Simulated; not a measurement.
# CH3GeNS: reading failed and doubtful runs

Aim: try 3 inputs for CH3GeNS as typed, read how each ends, and find what has to change.

The runs use an electronic-structure code, Gaussian basis; the settings change from run to run.

### Step 1. The geometry

The geometry comes from an earlier relaxation with PBE0-D4 in a triple-zeta def2 set; it is a stationary point, not always the lowest conformer.

7 atoms, charge 0, spin multiplicity 1.

Atoms are counted from 1 here; the program's logs count them from 0.

Bond lengths: N1–C2 1.152 Å, C2–Ge3 1.929 Å, Ge3–S4 2.205 Å, Ge3–H5 1.529 Å, Ge3–H6 1.527 Å, S4–H7 1.344 Å. Angles: N1–C2–Ge3 178.9°, C2–Ge3–S4 109.3°, C2–Ge3–H5 106.2°, C2–Ge3–H6 107.6°, S4–Ge3–H5 112.5°, S4–Ge3–H6 107.3°, H5–Ge3–H6 113.7°, Ge3–S4–H7 94.1°.

### Step 2. Input 1

in.yaml

```yaml
crystal:
  periodic: [false, false, false]
  atoms:
    - {symbol: N, position_ang: [1.848243, -1.781885, 0.779716]}
    - {symbol: C, position_ang: [1.091669, -0.927186, 0.626826]}
    - {symbol: Ge, position_ang: [-0.165719, 0.506059, 0.336312]}
    - {symbol: S, position_ang: [-1.674479, -0.135767, -1.138605]}
    - {symbol: H, position_ang: [0.655614, 1.702119, -0.147574]}
    - {symbol: H, position_ang: [-0.895171, 0.755351, 1.654180]}
    - {symbol: H, position_ang: [-0.798959, -0.186689, -2.156555]}
basis:
  gaussian: {orbitals: pcseg-2}
magnetization: {spin_polarized: true, initial_magnetization: 1}
hamiltonian: {xc: {name: HF}}
output: {forces: true}
```

On the command line:

```bash
$ dft run in.yaml --threads 2 --pin off --events-out ev --progress --plain --max-ram 4352MiB
```

Log:

```text
Error: a molecule whose nuclei and cores have a total charge of 64 cannot have a net charge of 0 together with 1 unpaired electrons
```

Run time: 0.05 s. Hardware: 2 threads of Intel Xeon 6975P-C, shared host.

**Diagnosis.** The program refused the input. The number of unpaired electrons doesn't fit the electron count. Fix: make charge and initial_magnetization agree: an even electron count takes an even number of unpaired electrons.

### Step 3. Input 2

in.yaml

```yaml
crystal:
  periodic: [false, false, false]
  atoms:
    - {symbol: N, position_ang: [3.492675, -3.367276, 1.473451]}
    - {symbol: C, position_ang: [2.062956, -1.752129, 1.184529]}
    - {symbol: Ge, position_ang: [-0.313163, 0.956312, 0.635538]}
    - {symbol: S, position_ang: [-3.164308, -0.256563, -2.151652]}
    - {symbol: H, position_ang: [1.238931, 3.216539, -0.278875]}
    - {symbol: H, position_ang: [-1.691628, 1.427406, 3.125949]}
    - {symbol: H, position_ang: [-1.509813, -0.352791, -4.075301]}
basis:
  gaussian: {orbitals: aug-cc-pVTZ, point_charges: [{charge: -1.00, position_ang: [4.364, 0.677, 0.671]}]}
total_charge: 1
magnetization: {spin_polarized: true, initial_magnetization: 1}
hamiltonian: {xc: {name: RPBE}, dispersion: d4}
accuracy: high
scf: {lower_state_search: light}
output: {forces: true}
```

Same command.

Log:

```text
Functional definition: RPBE
  name "RPBE"
  cite "Hammer, Hansen & Nørskov, Phys. Rev. B 59, 7413 (1999) doi:10.1103/PhysRevB.59.7413"
  cite "Perdew, Burke & Ernzerhof, Phys. Rev. Lett. 77, 3865 (1996) doi:10.1103/PhysRevLett.77.3865"
  parameter kappa = 0.804
  parameter beta = 0.06672455060314922
  exchange = rpbe_x(kappa = kappa, mu = beta*pi^2/3)
  correlation = pbe_c(beta = beta)
4118 factors; integrals over basis functions are off by at most 1.1e-8 eV
mean field evaluation 1: about -69815.7252 eV, gradient 1.1e2 eV
mean field evaluation 2: about -69312.0966 eV, gradient 1.6e2 eV
mean field evaluation 4: about -69269.0233 eV, gradient 2.1e2 eV
mean field evaluation 8: about -69897.7941 eV, gradient 1.8e1 eV
mean field evaluation 16: about -69902.6897 eV, gradient 4.5e-1 eV
mean field evaluation 32: about -69872.3285 eV, gradient 4.4e1 eV
mean field evaluation 64: about -69902.4237 eV, gradient 8.3e-2 eV
mean field evaluation 96: about -69899.3362 eV, gradient 1.5e1 eV
mean field evaluation 128: about -69902.6711 eV, gradient 8.0e-1 eV
mean field evaluation 160: about -69902.0767 eV, gradient 1.6e0 eV
mean field evaluation 192: about -69902.5197 eV, gradient 9.7e-2 eV
mean field -69902.69304211 eV, -2568.8765875504 hartree, gradient 2.0e-8 eV, S^2 3.908910; 12 other end points of the search recorded, 0 dependent functions left out
the calculation of the forces begins
reference -69902.69305339 eV, -2568.8765879649 hartree; 32, 31 occupied and 238, 239 virtual orbitals, 4118 factors
Total energy: -69902.95122033 eV, -2568.8860754249 hartree
Atom 0 at     3.492675    -3.367276     1.473451 Å, force    -1.967443     2.271746    -0.418023 eV/Å
Atom 1 at     2.062956    -1.752129     1.184529 Å, force     1.992236    -1.613703     0.294563 eV/Å
Atom 2 at    -0.313163     0.956312     0.635538 Å, force     0.339453     0.293504     0.576131 eV/Å
Atom 3 at    -3.164308    -0.256563    -2.151652 Å, force     1.026643     0.048085    -0.710973 eV/Å
Atom 4 at     1.238931     3.216539    -0.278875 Å, force    -0.302443    -0.531726     0.176149 eV/Å
Atom 5 at    -1.691628     1.427406     3.125949 Å, force     0.480443    -0.213732    -0.910269 eV/Å
Atom 6 at    -1.509813    -0.352791    -4.075301 Å, force    -0.792963     0.049723     0.943370 eV/Å
Dipole moment:     0.917258     0.397609     0.024042 e Å
```

It took 64 s on 2 threads of Intel Xeon 6975P-C, shared host; peak memory 1.9 GiB.

Diagnosis: It ended without an error, which proves nothing about the input. The coordinates are in bohr but typed as ångström. The shortest distance is 2.18 Å (N1–C2), against 1.15 Å in the relaxed molecule. It also asks for charge 1 and multiplicity 2, another species or state than the molecule above. Its energy is no property of the relaxed molecule. To mend it, take the coordinates from the file in ångström, and remove the point charge, and set charge and spin to those of the species named.

### Step 4. Input 3

in.yaml

```yaml
crystal:
  periodic: [false, false, false]
  atoms:
    - {symbol: N, position_ang: [1.848243, -1.781885, 0.779716]}
    - {symbol: C, position_ang: [1.091669, -0.927186, 0.626826]}
    - {symbol: Ge, position_ang: [-0.165719, 0.506059, 0.336312]}
    - {symbol: S, position_ang: [-1.674479, -0.135767, -1.138605]}
    - {symbol: H, position_ang: [0.655614, 1.702119, -0.147574]}
    - {symbol: H, position_ang: [-0.895171, 0.755351, 1.654180]}
    - {symbol: H, position_ang: [-0.798959, -0.186689, -2.156555]}
basis:
  gaussian: {orbitals: def2-TZVPD}
total_charge: 1
magnetization: {spin_polarized: true, initial_magnetization: 1}
hamiltonian: {xc: {name: HF}}
correlation: {method: mp2, frozen_orbitals: {N: 9}}
output: {forces: true}
```

Launched as before.

Log:

```text
Functional definition: HF
  name "HF"
  cite "Fock, Z. Phys. 61, 126 (1930) doi:10.1007/BF01340294"
  parent pbe
  exchange = exact_x
  correlation = 0
Error: "frozen_orbitals" has no count for C
```

It took 0.05 s on 2 threads of Intel Xeon 6975P-C, shared host.

Diagnosis: Refused before any calculation. Frozen orbitals are typed for one element alone, and the program wants a count for each. It also asks for charge 1 and multiplicity 2, another species or state than the molecule above. To mend it, leave frozen_orbitals out, or give every element a count that its core really has, and set charge and spin to those of the species named.

### Step 5. Summary

```csv
input,level,ended,cause,time
1,HF/pcseg-2,refused,the number of unpaired electrons doesn't fit the electron count,0.05 s
2,RPBE/aug-cc-pVTZ,converged,the coordinates are in bohr but typed as ångström,64 s
3,MP2/def2-TZVPD,refused,"frozen orbitals are typed for one element alone, and the program wants a count for each",0.05 s
```

2 refused, 1 converged. A refusal costs next to no computing time. The dangerous case is the input that converges on a wrong geometry, charge, spin, basis or grid: often only a look at the input shows it.
